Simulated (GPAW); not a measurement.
Set up this calculation in GPAW 26.7.0, as an ASE script.

| Item | Value |
| --- | --- |
| Task | relaxation of cell and atoms |
| Functional | PBEsol |
| Dispersion | D3(BJ) |
| Potentials or basis | PAW data sets generated in the run's folder for this functional |
| Cutoff | 600 eV |
| Basis | pw |
| k mesh | 7 × 7 × 7 |
| Occupations | fermi-dirac, width 0.05 eV |
| Spin | no spin polarisation |
| Maxiter | 150 |
| Optimizer | BFGS |
| Fmax | 0.02 eV/Å |
| Max steps | 60 |
| Convergence | density=1e-05 forces=0.0001 |

The system is Ir3Rh.

```
Ir Rh
1.0
     3.84034    0.00000    0.00000
     0.00000    3.84034    0.00000
     0.00000    0.00000    3.84034
Ir Rh
3 1
Direct
  0.50000 0.50000 0.00000
  0.00000 0.50000 0.50000
  0.50000 0.00000 0.50000
  0.00000 0.00000 0.00000
```

The cell comes from a database or a generator and needn't be the stable form of this composition.

One way to write it, as run:

run.py

```python
from ase import Atoms
from ase.calculators.mixing import SumCalculator
from ase.filters import FrechetCellFilter
from ase.io import write
from ase.optimize import BFGS
from dftd3.ase import DFTD3
from gpaw import GPAW, PW, setup_paths

setup_paths.insert(0, '.')

atoms = Atoms(['Ir', 'Ir', 'Ir', 'Rh'],
              cell=[[3.84033585, 0.0, 0.0],
                    [0.0, 3.84033585, 0.0],
                    [0.0, 0.0, 3.84033585]],
              scaled_positions=[[0.5, 0.5, 0.0],
                                [0.0, 0.5, 0.5],
                                [0.5, 0.0, 0.5],
                                [0.0, 0.0, 0.0]],
              pbc=True)

calc = GPAW(mode=PW(600),
            xc='PBEsol',
            kpts={'size': (7, 7, 7), 'gamma': True},
            occupations={'name': 'fermi-dirac', 'width': 0.05},
            nbands=52,
            convergence={'density': 1e-05, 'forces': 0.0001},
            maxiter=150,
            txt='gpaw.txt')
atoms.calc = SumCalculator([calc, DFTD3(method='pbesol', damping='d3bj')])
opt = BFGS(FrechetCellFilter(atoms), trajectory='relax.traj', logfile='-')
done = opt.run(fmax=0.02, steps=60)
calc.write('gs.gpw')
write('result.traj', atoms)
print('Converged:', done)
print('Cell:', atoms.cell.cellpar().round(4))
print('Volume:', round(atoms.get_volume(), 4))
print(atoms.get_scaled_positions().round(5))
```

Potentials or basis: PAW data sets generated in the run's folder for this functional, pw.

Command:

```sh
$ gpaw-setup -f PBEsol Ir Rh
$ OMP_NUM_THREADS=1 python run.py
```

It gave:

* Relaxed volume: 13.60 Å³/atom
* Relaxed cell: a = 3.789 Å, b = 3.789 Å, c = 3.789 Å, α = 90.00°, β = 90.00°, γ = 90.00°
* Space group after relaxing (to 0.05 Å): Pm-3m (No. 221)
* Energy gained by relaxing: 25.5 meV/atom
* Ionic steps: 4
* Pressure after relaxing: 0.0 GPa
* Band gap on the k mesh: none (metal or under the smearing width)
* Dispersion energy per atom: -0.710 eV

Caveat: the real-space grid changes only in steps as the cell moves; pairwise dispersion overbinds metals, which lowers pressure and volume.

Run time: 2.4 min on 1 thread of Arm Neoverse V2, on a shared host, peak memory 0.28 GiB.
